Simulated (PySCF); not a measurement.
**ZrO2 (SMILES [O]=[Zr]=[O]) at r2SCAN/def2-TZVP (core potential)**

What is the vertical singlet–triplet gap of ZrO2 at r2SCAN/def2-TZVP (core potential)? The job is set up through a Python script.

Program for the calculation: PySCF 2.14.0.

1 further run of the same task is left out (set aside as unsound or not needed). Runs told in other sessions of the task aren't counted.

### 1 The molecule

The species is ZrO2 (3 atoms), meant as a singlet with charge 0. As SMILES, `[O]=[Zr]=[O]`. Geometry: relaxed at PBE0-D4/def2-TZVP.

Bond lengths: O1–Zr2 1.761 Å, Zr2–O3 1.761 Å. Angles: O1–Zr2–O3 107.9°.

### 2 A single-point energy at r2SCAN/def2-TZVP (core potential)

Input file calc.py:

```python
from pyscf import gto, dft

system = gto.Mole()
system.atom = '''
O        0.654500       1.252500       0.388400
Zr       0.348500      -0.481700       0.351800
O       -1.003000      -0.770800      -0.740100
'''
system.ecp = {'Zr': 'def2-svp'}
system.charge = 0
system.basis = 'def2-tzvp'
system.verbose = 4
system.max_memory = 1860
system.build()

myscf = dft.RKS(system, xc='r2scan')
myscf.grids.level = 5
myscf.conv_tol = 1e-10
myscf.kernel()
if not myscf.converged:
    myscf = myscf.newton().run(myscf.mo_coeff, myscf.mo_occ)

e_final = myscf.e_tot
print('Final energy', e_final)
```

On the command line:

```console
$ OMP_NUM_THREADS=1 python calc.py
```

The program printed:

```text
PySCF version 2.14.0

[INPUT] num. atoms = 3
[INPUT] num. electrons = 28
[INPUT] charge = 0
[INPUT] spin (= nelec alpha-beta = 2S) = 0
[INPUT] symmetry False subgroup None
[INPUT] Mole.unit = angstrom
[INPUT] Symbol           X                Y                Z      unit          X                Y                Z       unit  Magmom
[INPUT]  1 O      0.654500000000   1.252500000000   0.388400000000 AA    1.236825748528   2.366881971018   0.733969626781 Bohr   0.0
[INPUT]  2 Zr     0.348500000000  -0.481700000000   0.351800000000 AA    0.658569554411  -0.910281074203   0.664805650622 Bohr   0.0
[INPUT]  3 O     -1.003000000000  -0.770800000000  -0.740100000000 AA   -1.895395302939  -1.456600896815  -1.398586304791 Bohr   0.0

nuclear repulsion = 69.5728277346519
number of shells = 36
number of NR pGTOs = 152
number of NR cGTOs = 102
basis = def2-tzvp
ecp = {'Zr': 'def2-svp'}

******** <class 'pyscf.dft.rks.RKS'> ********
method = RKS
initial guess = minao
damping factor = 0
level_shift factor = 0
DIIS = <class 'pyscf.scf.diis.CDIIS'>
diis_start_cycle = 1
diis_space = 8
diis_damp = 0
SCF conv_tol = 1e-10
SCF conv_tol_grad = None
SCF max_cycles = 50
direct_scf = True
direct_scf_tol = 1e-13
XC library pyscf.dft.libxc version 7.0.0
    S. Lehtola, C. Steigemann, M. J.T. Oliveira, and M. A.L. Marques.,  SoftwareX 7, 1–5 (2018)
XC functionals = r2scan
    J. W. Furness, A. D. Kaplan, J. Ning, J. P. Perdew, and J. Sun.,  J. Phys. Chem. Lett. 11, 8208-8215 (2020)
    J. W. Furness, A. D. Kaplan, J. Ning, J. P. Perdew, and J. Sun.,  J. Phys. Chem. Lett. 11, 9248-9248 (2020)
    J. W. Furness, A. D. Kaplan, J. Ning, J. P. Perdew, and J. Sun.,  J. Phys. Chem. Lett. 11, 8208-8215 (2020)
    J. W. Furness, A. D. Kaplan, J. Ning, J. P. Perdew, and J. Sun.,  J. Phys. Chem. Lett. 11, 9248-9248 (2020)
radial grids:
    Treutler-Ahlrichs [JCP 102, 346 (1995); DOI:10.1063/1.469408] (M4) radial grids

becke partition: Becke, JCP 88, 2547 (1988); DOI:10.1063/1.454033
pruning grids: <function nwchem_prune>
grids dens level: 5
symmetrized grids: False
atomic radii adjust function: <function treutler_atomic_radii_adjust>
small_rho_cutoff = 0
Set gradient conv threshold to 1e-05
Initial guess from minao.
tot grids = 134368
init E= -192.122024859285
  HOMO = -0.635395351448764  LUMO = -0.45288831786484  gap/eV = 4.96627
cycle= 1 E= -197.267436660769  delta_E= -5.15  |g|= 1.17  |ddm|= 4.79
  HOMO = -0.0306805765819291  LUMO = -0.00429047423331582  gap/eV = 0.71811
cycle= 2 E= -194.522927665465  delta_E= 2.74  |g|= 3.41  |ddm|= 2.99
  HOMO = -0.249492141289506  LUMO = -0.0595966292616907  gap/eV = 5.16732
cycle= 3 E= -197.224221365345  delta_E= -2.7  |g|= 1.16  |ddm|= 2.72
  HOMO = -0.238754000553886  LUMO = -0.123429955872616  gap/eV = 3.13813
cycle= 4 E= -197.565373903638  delta_E= -0.341  |g|= 0.139  |ddm|= 0.754
  HOMO = -0.201391926573695  LUMO = -0.11607168092937  gap/eV = 2.32168
cycle= 5 E= -197.569098215049  delta_E= -0.00372  |g|= 0.0911  |ddm|= 0.189
  HOMO = -0.198266315373239  LUMO = -0.112496818074458  gap/eV = 2.33391
cycle= 6 E= -197.570654150762  delta_E= -0.00156  |g|= 0.0402  |ddm|= 0.0472
  HOMO = -0.201771472173842  LUMO = -0.113791419450894  gap/eV = 2.39406
cycle= 7 E= -197.570953764856  delta_E= -0.0003  |g|= 0.00956  |ddm|= 0.0157
  HOMO = -0.202673879045911  LUMO = -0.11399550661741  gap/eV = 2.41306
cycle= 8 E= -197.570970885828  delta_E= -1.71e-05  |g|= 0.00208  |ddm|= 0.00398
  HOMO = -0.202704166782464  LUMO = -0.113971302644789  gap/eV = 2.41454
cycle= 9 E= -197.570971066014  delta_E= -1.8e-07  |g|= 0.00189  |ddm|= 0.00152
  HOMO = -0.202735158028467  LUMO = -0.113938865255125  gap/eV = 2.41627
cycle= 10 E= -197.570971805333  delta_E= -7.39e-07  |g|= 6.23e-05  |ddm|= 0.000939
  HOMO = -0.202739739239625  LUMO = -0.113937438111062  gap/eV = 2.41643
cycle= 11 E= -197.570971806061  delta_E= -7.28e-10  |g|= 1.24e-05  |ddm|= 5.33e-05
  HOMO = -0.202738582265479  LUMO = -0.113936918827608  gap/eV = 2.41642
cycle= 12 E= -197.570971806097  delta_E= -3.6e-11  |g|= 1.67e-06  |ddm|= 1.11e-05
  HOMO = -0.202738541687093  LUMO = -0.113936515634137  gap/eV = 2.41643
Extra cycle  E= -197.570971806089  delta_E= 7.56e-12  |g|= 5.77e-06  |ddm|= 3.96e-06
converged SCF energy = -197.570971806089
Final energy -197.5709718060894
```

Run time: 23 s. Hardware: 1 thread of Arm Neoverse V2, shared host; peak memory 0.54 GiB.

### 3 The triplet at the same level

Input file calc.py:

```python
from pyscf import gto, dft

mol = gto.Mole()
mol.atom = '''
O        0.654500       1.252500       0.388400
Zr       0.348500      -0.481700       0.351800
O       -1.003000      -0.770800      -0.740100
'''
mol.verbose = 3
mol.ecp = {'Zr': 'def2-svp'}
mol.basis = 'def2-tzvp'
mol.spin = 2
mol.max_memory = 1860
mol.build()

ks = dft.UKS(mol)
ks.xc = 'r2scan'
ks.conv_tol = 1e-10
ks.grids.level = 5
ks.kernel()
if not ks.converged:
    ks = ks.newton().run(ks.mo_coeff, ks.mo_occ)

e_final = ks.e_tot
print('E(%s) = %.9f' % ('R2SCAN', e_final))
```

On the command line:

```console
$ OMP_NUM_THREADS=1 python calc.py
```

The program printed:

```text
WARN: HOMO -0.452888317864837 >= LUMO -0.635395351448764

WARN: HOMO -0.0257048595954963 >= LUMO -0.0891343369809015

WARN: HOMO -0.154552102179348 >= LUMO -0.205487937780735

WARN: HOMO -0.151313405219906 >= LUMO -0.248822465184123

WARN: HOMO -0.16526620826577 >= LUMO -0.22884823934276

WARN: HOMO -0.166349077939262 >= LUMO -0.230888638954426

WARN: HOMO -0.167014790863053 >= LUMO -0.231297539591431

WARN: HOMO -0.167974486904878 >= LUMO -0.231808317144058

WARN: HOMO -0.168002600751464 >= LUMO -0.231797857377913

WARN: HOMO -0.167965295774078 >= LUMO -0.231735273982199

WARN: HOMO -0.1679875054093 >= LUMO -0.231757638804151

WARN: HOMO -0.167987093175373 >= LUMO -0.231763277046014

WARN: HOMO -0.167984707464246 >= LUMO -0.231759328431664

WARN: HOMO -0.167984463444622 >= LUMO -0.231757328470213

WARN: HOMO -0.167983723872041 >= LUMO -0.231759547250263

converged SCF energy = -197.498763566989  <S^2> = 2.017773  2S+1 = 3.0118254
E(R2SCAN) = -197.498763567
```

Wall time 51 s (1 thread of Arm Neoverse V2, shared host); peak memory 0.57 GiB.

### 4 Results

At r2SCAN/def2-TZVP (core potential):

```
                                        quantity          value
                           singlet: total energy  -197.57097 Eh
                          singlet: dipole moment         7.75 D
                            singlet: HOMO energy       -5.52 eV
                            singlet: LUMO energy       -3.10 eV
                          singlet: HOMO–LUMO gap        2.42 eV
                           triplet: total energy  -197.49876 Eh
                          triplet: dipole moment         3.58 D
     triplet: HOMO energy (highest over α and β)       -4.57 eV
                                   triplet: ⟨S²⟩          2.018
vertical energy of the triplet above the singlet       1.965 eV
```

In words: At this shape the triplet lies 1.96 eV (190 kJ/mol) above the singlet. Mulliken charges (singlet) run from -0.63 on O1 to +1.27 on Zr2; they depend strongly on the basis. Mulliken charges (triplet) run from -0.46 on O1 to +0.92 on Zr2; they depend strongly on the basis.
